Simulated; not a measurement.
# Mer-FeBr3(THF)3 (C12H24Br3FeO3) (doublet): one molecule under many settings

Aim: run mer-FeBr3(THF)3 (C12H24Br3FeO3) (doublet) under a spread of inputs, and see what each costs and gives.

The runs use an electronic-structure code, Gaussian basis; the settings change from run to run.

1 further run of the same task is left out (it didn't finish).

## Step 1: The geometry

The geometry comes from an earlier relaxation with r2SCAN-D4/def2-SVP; it is a stationary point, not always the lowest conformer.

43 atoms, charge 0, spin multiplicity 2.

Atoms are counted from 1 here; the program's logs count them from 0.

Bond lengths: Fe1–Br2 2.438 Å, Fe1–Br3 2.435 Å, Fe1–Br4 2.371 Å, Fe1–O5 2.021 Å, Fe1–O18 2.070 Å, Fe1–O31 2.089 Å, O5–C6 1.453 Å, O5–C9 1.452 Å, C6–C7 1.520 Å, C6–H10 1.099 Å, C6–H11 1.102 Å, C7–C8 1.530 Å, C7–H12 1.100 Å, C7–H13 1.104 Å, C8–C9 1.518 Å, C8–H14 1.104 Å, C8–H15 1.101 Å, C9–H16 1.099 Å and more. Angles: Br2–Fe1–Br3 175.7°, Br2–Fe1–Br4 91.7°, Br2–Fe1–O5 87.9°, Br2–Fe1–O18 87.3°, Br2–Fe1–O31 92.9°, Br3–Fe1–Br4 92.5°, Br3–Fe1–O5 87.9°, Br3–Fe1–O18 91.9°, Br3–Fe1–O31 87.7°, Br4–Fe1–O5 178.9°, Br4–Fe1–O18 93.2°, Br4–Fe1–O31 91.1°, O5–Fe1–O18 87.8°, O5–Fe1–O31 87.9°, O18–Fe1–O31 175.7°, Fe1–O5–C6 124.3°, Fe1–O5–C9 124.9°, C6–O5–C9 110.7° and more.

## Step 2: wB97/def2-TZVP

This run has restricted open-shell orbitals, density fitting with def2-universal-jkfit.

The input, in.yaml:

```yaml
crystal:
  periodic: [false, false, false]
  atoms:
    - {symbol: Fe, position_ang: [0.841658, -0.066819, -0.193818]}
    - {symbol: Br, position_ang: [1.303104, 0.120006, 2.192792]}
    - {symbol: Br, position_ang: [0.208790, -0.208352, -2.541139]}
    - {symbol: Br, position_ang: [3.147159, -0.299386, -0.694723]}
    - {symbol: O, position_ang: [-1.123498, 0.096222, 0.250282]}
    - {symbol: C, position_ang: [-2.159364, -0.773165, -0.282294]}
    - {symbol: C, position_ang: [-3.378617, -0.477600, 0.575778]}
    - {symbol: C, position_ang: [-3.181461, 1.003110, 0.907147]}
    - {symbol: C, position_ang: [-1.688895, 1.060892, 1.177304]}
    - {symbol: H, position_ang: [-1.791427, -1.807345, -0.227075]}
    - {symbol: H, position_ang: [-2.303627, -0.510170, -1.342624]}
    - {symbol: H, position_ang: [-4.318747, -0.689621, 0.044871]}
    - {symbol: H, position_ang: [-3.362663, -1.079894, 1.500370]}
    - {symbol: H, position_ang: [-3.447549, 1.629720, 0.038124]}
    - {symbol: H, position_ang: [-3.772469, 1.344445, 1.770775]}
    - {symbol: H, position_ang: [-1.213128, 2.031917, 0.982288]}
    - {symbol: H, position_ang: [-1.425480, 0.745406, 2.199899]}
    - {symbol: O, position_ang: [0.914333, 2.000308, -0.268659]}
    - {symbol: C, position_ang: [0.293731, 2.795936, -1.310585]}
    - {symbol: C, position_ang: [0.617023, 4.227262, -0.926362]}
    - {symbol: C, position_ang: [2.037075, 4.072105, -0.381891]}
    - {symbol: C, position_ang: [1.933748, 2.788036, 0.423036]}
    - {symbol: H, position_ang: [-0.776632, 2.541497, -1.335483]}
    - {symbol: H, position_ang: [0.734205, 2.517257, -2.281178]}
    - {symbol: H, position_ang: [0.541743, 4.912996, -1.783842]}
    - {symbol: H, position_ang: [-0.064437, 4.586551, -0.135399]}
    - {symbol: H, position_ang: [2.750557, 3.948668, -1.213766]}
    - {symbol: H, position_ang: [2.371296, 4.919968, 0.234652]}
    - {symbol: H, position_ang: [2.855009, 2.191198, 0.458578]}
    - {symbol: H, position_ang: [1.574866, 2.955490, 1.450711]}
    - {symbol: O, position_ang: [0.612176, -2.141045, -0.094414]}
    - {symbol: C, position_ang: [0.615502, -2.870516, 1.161426]}
    - {symbol: C, position_ang: [0.559668, -4.327805, 0.746489]}
    - {symbol: C, position_ang: [1.455468, -4.313887, -0.491817]}
    - {symbol: C, position_ang: [1.036499, -3.025778, -1.180742]}
    - {symbol: H, position_ang: [-0.237639, -2.513369, 1.757194]}
    - {symbol: H, position_ang: [1.542309, -2.631352, 1.708001]}
    - {symbol: H, position_ang: [0.914318, -4.998318, 1.544358]}
    - {symbol: H, position_ang: [-0.470530, -4.622778, 0.479355]}
    - {symbol: H, position_ang: [2.515510, -4.256981, -0.191674]}
    - {symbol: H, position_ang: [1.328402, -5.191290, -1.143613]}
    - {symbol: H, position_ang: [1.842047, -2.525021, -1.733642]}
    - {symbol: H, position_ang: [0.170006, -3.158478, -1.848655]}
basis:
  gaussian: {orbitals: def2-TZVP, fitting: {mean_field: def2-universal-jkfit}}
magnetization: {spin_polarized: false, initial_magnetization: 1}
hamiltonian: {xc: {name: wB97}}
output: {forces: true}
```

On the command line:

```sh
> dft run in.yaml --threads 2 --pin off --events-out ev --progress --plain --max-ram 22528MiB --backend cuda --devices 0, --max-vram 18GiB
```

What it wrote (excerpt; [...] marks lines left out):

```text
Functional definition: wB97
  name "wB97"
  cite "Chai & Head-Gordon, J. Chem. Phys. 128, 084106 (2008) doi:10.1063/1.2834918"
  cite "Becke, J. Chem. Phys. 107, 8554 (1997) doi:10.1063/1.475007"
[...]
  # The coefficients of nought are those of the uniform gas.
[...]
      + integral(e_c_pw_opposite_spin*poly(b97_u_opposite, 1, cos1, cos2, cos3, cos4))
2625 factors; integrals over basis functions are off by at most 8.7e-1 eV
2625 factors; integrals over basis functions are off by at most 1.6e-6 eV
[...]
mean field -263525.07516574 eV, -9684.3678886296 hartree, gradient 3.9e-6 eV, S^2 0.750000; 4 other end points of the search recorded, 0 dependent functions left out
[...]
reference -263525.07514612 eV, -9684.3678879083 hartree; 126, 125 occupied and 672, 673 virtual orbitals, 2625 factors
Total energy: -263525.07514612 eV, -9684.3678879083 hartree
Atom 0 at     0.841658    -0.066819    -0.193818 Å, force     0.176526    -0.076590    -0.045095 eV/Å
Atom 1 at     1.303104     0.120006     2.192792 Å, force     0.006355    -0.017672    -0.137418 eV/Å
Atom 2 at     0.208790    -0.208352    -2.541139 Å, force     0.065587     0.007697     0.120069 eV/Å
Atom 3 at     3.147159    -0.299386    -0.694723 Å, force    -0.249710     0.027057     0.047651 eV/Å
Atom 4 at    -1.123498     0.096222     0.250282 Å, force    -0.067153     0.022872     0.035347 eV/Å
[...]
Atom 27 at     2.371296     4.919968     0.234652 Å, force    -0.114674    -0.253037    -0.150208 eV/Å
Atom 28 at     2.855009     2.191198     0.458578 Å, force    -0.250018     0.197478    -0.017750 eV/Å
Atom 29 at     1.574866     2.955490     1.450711 Å, force     0.086290    -0.017697    -0.282704 eV/Å
Atom 30 at     0.612176    -2.141045    -0.094414 Å, force     0.087554     0.261933    -0.042365 eV/Å
Atom 31 at     0.615502    -2.870516     1.161426 Å, force     0.055312     0.172666     0.247077 eV/Å
Atom 32 at     0.559668    -4.327805     0.746489 Å, force    -0.128005    -0.255397     0.094803 eV/Å
Atom 33 at     1.455468    -4.313887    -0.491817 Å, force     0.194390    -0.230620    -0.051142 eV/Å
Atom 34 at     1.036499    -3.025778    -1.180742 Å, force     0.016978     0.136110    -0.235568 eV/Å
Atom 35 at    -0.237639    -2.513369     1.757194 Å, force     0.202345    -0.106882    -0.173483 eV/Å
Atom 36 at     1.542309    -2.631352     1.708001 Å, force    -0.255787    -0.093205    -0.169831 eV/Å
Atom 37 at     0.914318    -4.998318     1.544358 Å, force    -0.083689     0.219440    -0.233970 eV/Å
Atom 38 at    -0.470530    -4.622778     0.479355 Å, force     0.288108     0.096841     0.064046 eV/Å
Atom 39 at     2.515510    -4.256981    -0.191674 Å, force    -0.297906    -0.004910    -0.078379 eV/Å
Atom 40 at     1.328402    -5.191290    -1.143613 Å, force     0.007683     0.263005     0.175534 eV/Å
Atom 41 at     1.842047    -2.525021    -1.733642 Å, force    -0.228839    -0.174078     0.160158 eV/Å
Atom 42 at     0.170006    -3.158478    -1.848655 Å, force     0.229966     0.018769     0.198054 eV/Å
Dipole moment:    -1.268250     0.116320     0.287528 e Å
```

It took 77 s on 1 × H100 (card shared with other runs) with 2 threads of AMD EPYC 7R13, shared host; peak host memory 2.2 GiB.

Largest force 0.332 eV/Å, dipole 6.27 D.

## Step 3: B2PLYP/STO-3G

Options: coordinates scaled by 1.12, high accuracy.

The input, in.yaml:

```yaml
crystal:
  periodic: [false, false, false]
  atoms:
    - {symbol: Fe, position_ang: [0.942657, -0.074837, -0.217077]}
    - {symbol: Br, position_ang: [1.459476, 0.134407, 2.455928]}
    - {symbol: Br, position_ang: [0.233845, -0.233354, -2.846076]}
    - {symbol: Br, position_ang: [3.524818, -0.335312, -0.778090]}
    - {symbol: O, position_ang: [-1.258318, 0.107769, 0.280316]}
    - {symbol: C, position_ang: [-2.418487, -0.865945, -0.316169]}
    - {symbol: C, position_ang: [-3.784051, -0.534912, 0.644871]}
    - {symbol: C, position_ang: [-3.563236, 1.123484, 1.016004]}
    - {symbol: C, position_ang: [-1.891562, 1.188199, 1.318580]}
    - {symbol: H, position_ang: [-2.006398, -2.024227, -0.254324]}
    - {symbol: H, position_ang: [-2.580062, -0.571390, -1.503739]}
    - {symbol: H, position_ang: [-4.836996, -0.772376, 0.050256]}
    - {symbol: H, position_ang: [-3.766182, -1.209481, 1.680414]}
    - {symbol: H, position_ang: [-3.861255, 1.825286, 0.042699]}
    - {symbol: H, position_ang: [-4.225165, 1.505778, 1.983268]}
    - {symbol: H, position_ang: [-1.358704, 2.275747, 1.100162]}
    - {symbol: H, position_ang: [-1.596538, 0.834855, 2.463887]}
    - {symbol: O, position_ang: [1.024053, 2.240345, -0.300898]}
    - {symbol: C, position_ang: [0.328979, 3.131448, -1.467856]}
    - {symbol: C, position_ang: [0.691066, 4.734534, -1.037526]}
    - {symbol: C, position_ang: [2.281524, 4.560757, -0.427718]}
    - {symbol: C, position_ang: [2.165798, 3.122600, 0.473801]}
    - {symbol: H, position_ang: [-0.869827, 2.846477, -1.495741]}
    - {symbol: H, position_ang: [0.822309, 2.819328, -2.554920]}
    - {symbol: H, position_ang: [0.606752, 5.502556, -1.997903]}
    - {symbol: H, position_ang: [-0.072169, 5.136937, -0.151647]}
    - {symbol: H, position_ang: [3.080624, 4.422508, -1.359418]}
    - {symbol: H, position_ang: [2.655851, 5.510365, 0.262810]}
    - {symbol: H, position_ang: [3.197610, 2.454142, 0.513607]}
    - {symbol: H, position_ang: [1.763850, 3.310149, 1.624796]}
    - {symbol: O, position_ang: [0.685637, -2.397970, -0.105744]}
    - {symbol: C, position_ang: [0.689362, -3.214978, 1.300797]}
    - {symbol: C, position_ang: [0.626828, -4.847142, 0.836067]}
    - {symbol: C, position_ang: [1.630125, -4.831554, -0.550835]}
    - {symbol: C, position_ang: [1.160878, -3.388872, -1.322431]}
    - {symbol: H, position_ang: [-0.266156, -2.814974, 1.968057]}
    - {symbol: H, position_ang: [1.727386, -2.947114, 1.912962]}
    - {symbol: H, position_ang: [1.024037, -5.598116, 1.729681]}
    - {symbol: H, position_ang: [-0.526993, -5.177511, 0.536877]}
    - {symbol: H, position_ang: [2.817371, -4.767819, -0.214675]}
    - {symbol: H, position_ang: [1.487810, -5.814245, -1.280847]}
    - {symbol: H, position_ang: [2.063092, -2.828024, -1.941679]}
    - {symbol: H, position_ang: [0.190407, -3.537496, -2.070494]}
basis:
  gaussian: {orbitals: STO-3G}
magnetization: {spin_polarized: true, initial_magnetization: 1}
hamiltonian: {xc: {name: B2PLYP}}
accuracy: high
scf: {omitted_lower_state_checks: [starts]}
output: {forces: true}
```

Same command.

What it wrote (excerpt; [...] marks lines left out):

```text
Functional definition: B2PLYP
  name "B2PLYP"
  cite "Grimme, J. Chem. Phys. 124, 034108 (2006) doi:10.1063/1.2148954"
  cite "Becke, Phys. Rev. A 38, 3098 (1988) doi:10.1103/PhysRevA.38.3098"
  cite "Lee, Yang & Parr, Phys. Rev. B 37, 785 (1988) doi:10.1103/PhysRevB.37.785"
[...]
3936 factors; integrals over basis functions are off by at most 1.6e-7 eV
[...]
mean field -260513.36609122 eV, -9573.6896215505 hartree, gradient 4.8e-9 eV, S^2 2.736457; 0 other end points of the search recorded, 0 dependent functions left out
47 core orbitals not correlated: weight in the atoms' cores, before any rotation towards them, 1.000 or more for the frozen orbitals, at most 0.000 for the correlated occupied ones
reference -260513.36614193 eV, -9573.6896234142 hartree; 79, 78 occupied and 45, 46 virtual orbitals, 3936 factors
second order -36.07735093 eV of doubles, -0.00000000 eV of singles
[...]
Atom 34 at     1.160878    -3.388872    -1.322431 Å, force    -0.132138     0.447958     0.641476 eV/Å
Atom 35 at    -0.266156    -2.814974     1.968057 Å, force     2.695311    -1.197331    -2.165506 eV/Å
Atom 36 at     1.727386    -2.947114     1.912962 Å, force    -2.998453    -0.779687    -1.882313 eV/Å
Atom 37 at     1.024037    -5.598116     1.729681 Å, force    -1.065256     2.398811    -2.783483 eV/Å
Atom 38 at    -0.526993    -5.177511     0.536877 Å, force     3.601480     1.122634     0.879556 eV/Å
Atom 39 at     2.817371    -4.767819    -0.214675 Å, force    -3.732382    -0.108543    -1.012782 eV/Å
Atom 40 at     1.487810    -5.814245    -1.280847 Å, force     0.248278     3.062227     2.252534 eV/Å
Atom 41 at     2.063092    -2.828024    -1.941679 Å, force    -2.553835    -1.535872     1.980299 eV/Å
Atom 42 at     0.190407    -3.537496    -2.070494 Å, force     2.766664     0.424432     2.329215 eV/Å
Dipole moment:    -1.764804     0.161786     0.395517 e Å
Checks for a lower state left out: starts
```

It took 2.3 min on 1 × H100 (card shared with other runs) with 2 threads of AMD EPYC 7R13, shared host; peak host memory 3.6 GiB.

Largest force 3.874 eV/Å, dipole 8.72 D, ⟨S²⟩ 2.736. The spin excess of 1.99 shows a contaminated determinant.

## Step 4: SVWN5/cc-pVDZ

Set apart from the defaults: density fitting with def2-universal-jkfit.

The input, in.yaml:

```yaml
crystal:
  periodic: [false, false, false]
  atoms:
    - {symbol: Fe, position_ang: [0.841658, -0.066819, -0.193818]}
    - {symbol: Br, position_ang: [1.303104, 0.120006, 2.192792]}
    - {symbol: Br, position_ang: [0.208790, -0.208352, -2.541139]}
    - {symbol: Br, position_ang: [3.147159, -0.299386, -0.694723]}
    - {symbol: O, position_ang: [-1.123498, 0.096222, 0.250282]}
    - {symbol: C, position_ang: [-2.159364, -0.773165, -0.282294]}
    - {symbol: C, position_ang: [-3.378617, -0.477600, 0.575778]}
    - {symbol: C, position_ang: [-3.181461, 1.003110, 0.907147]}
    - {symbol: C, position_ang: [-1.688895, 1.060892, 1.177304]}
    - {symbol: H, position_ang: [-1.791427, -1.807345, -0.227075]}
    - {symbol: H, position_ang: [-2.303627, -0.510170, -1.342624]}
    - {symbol: H, position_ang: [-4.318747, -0.689621, 0.044871]}
    - {symbol: H, position_ang: [-3.362663, -1.079894, 1.500370]}
    - {symbol: H, position_ang: [-3.447549, 1.629720, 0.038124]}
    - {symbol: H, position_ang: [-3.772469, 1.344445, 1.770775]}
    - {symbol: H, position_ang: [-1.213128, 2.031917, 0.982288]}
    - {symbol: H, position_ang: [-1.425480, 0.745406, 2.199899]}
    - {symbol: O, position_ang: [0.914333, 2.000308, -0.268659]}
    - {symbol: C, position_ang: [0.293731, 2.795936, -1.310585]}
    - {symbol: C, position_ang: [0.617023, 4.227262, -0.926362]}
    - {symbol: C, position_ang: [2.037075, 4.072105, -0.381891]}
    - {symbol: C, position_ang: [1.933748, 2.788036, 0.423036]}
    - {symbol: H, position_ang: [-0.776632, 2.541497, -1.335483]}
    - {symbol: H, position_ang: [0.734205, 2.517257, -2.281178]}
    - {symbol: H, position_ang: [0.541743, 4.912996, -1.783842]}
    - {symbol: H, position_ang: [-0.064437, 4.586551, -0.135399]}
    - {symbol: H, position_ang: [2.750557, 3.948668, -1.213766]}
    - {symbol: H, position_ang: [2.371296, 4.919968, 0.234652]}
    - {symbol: H, position_ang: [2.855009, 2.191198, 0.458578]}
    - {symbol: H, position_ang: [1.574866, 2.955490, 1.450711]}
    - {symbol: O, position_ang: [0.612176, -2.141045, -0.094414]}
    - {symbol: C, position_ang: [0.615502, -2.870516, 1.161426]}
    - {symbol: C, position_ang: [0.559668, -4.327805, 0.746489]}
    - {symbol: C, position_ang: [1.455468, -4.313887, -0.491817]}
    - {symbol: C, position_ang: [1.036499, -3.025778, -1.180742]}
    - {symbol: H, position_ang: [-0.237639, -2.513369, 1.757194]}
    - {symbol: H, position_ang: [1.542309, -2.631352, 1.708001]}
    - {symbol: H, position_ang: [0.914318, -4.998318, 1.544358]}
    - {symbol: H, position_ang: [-0.470530, -4.622778, 0.479355]}
    - {symbol: H, position_ang: [2.515510, -4.256981, -0.191674]}
    - {symbol: H, position_ang: [1.328402, -5.191290, -1.143613]}
    - {symbol: H, position_ang: [1.842047, -2.525021, -1.733642]}
    - {symbol: H, position_ang: [0.170006, -3.158478, -1.848655]}
basis:
  gaussian: {orbitals: cc-pVDZ, fitting: {mean_field: def2-universal-jkfit}}
magnetization: {spin_polarized: true, initial_magnetization: 1}
hamiltonian: {xc: {name: SVWN5}}
scf: {omitted_lower_state_checks: [starts]}
output: {forces: true}
```

The command is unchanged.

What it wrote (excerpt; [...] marks lines left out):

```text
Functional definition: SVWN5
  name "SVWN5"
  cite "Dirac, Proc. Camb. Phil. Soc. 26, 376 (1930) doi:10.1017/S0305004100016108"
  cite "Slater, Phys. Rev. 81, 385 (1951) doi:10.1103/PhysRev.81.385"
  cite "Vosko, Wilk & Nusair, Can. J. Phys. 58, 1200 (1980) doi:10.1139/p80-159"
[...]
2625 factors; integrals over basis functions are off by at most 2.2e-1 eV
[...]
mean field -262987.59443137 eV, -9664.6158359590 hartree, gradient 1.7e-7 eV, S^2 0.800685; 0 other end points of the search recorded, 0 dependent functions left out
[...]
reference -262987.59450296 eV, -9664.6158385897 hartree; 126, 125 occupied and 328, 329 virtual orbitals, 2625 factors
Total energy: -262987.59450296 eV, -9664.6158385897 hartree
Atom 0 at     0.841658    -0.066819    -0.193818 Å, force    -0.058676    -0.008506     0.007633 eV/Å
[...]
Atom 34 at     1.036499    -3.025778    -1.180742 Å, force     0.041653    -0.216691     0.694054 eV/Å
Atom 35 at    -0.237639    -2.513369     1.757194 Å, force    -0.273358     0.156129     0.154631 eV/Å
Atom 36 at     1.542309    -2.631352     1.708001 Å, force     0.310607     0.140138     0.180104 eV/Å
Atom 37 at     0.914318    -4.998318     1.544358 Å, force     0.109741    -0.152261     0.209982 eV/Å
Atom 38 at    -0.470530    -4.622778     0.479355 Å, force    -0.273641    -0.062885    -0.085004 eV/Å
Atom 39 at     2.515510    -4.256981    -0.191674 Å, force     0.282881     0.038718     0.094260 eV/Å
Atom 40 at     1.328402    -5.191290    -1.143613 Å, force    -0.057841    -0.228395    -0.177090 eV/Å
Atom 41 at     1.842047    -2.525021    -1.733642 Å, force     0.303729     0.264586    -0.153566 eV/Å
Atom 42 at     0.170006    -3.158478    -1.848655 Å, force    -0.293479     0.003614    -0.189038 eV/Å
Dipole moment:    -1.188135     0.105262     0.269399 e Å
Checks for a lower state left out: starts
```

It took 15 s on 1 × H100 (card shared with other runs) with 2 threads of AMD EPYC 7R13, shared host.

Largest force 0.837 eV/Å, dipole 5.87 D, ⟨S²⟩ 0.801.

(Part 1 of 2 ends here.)
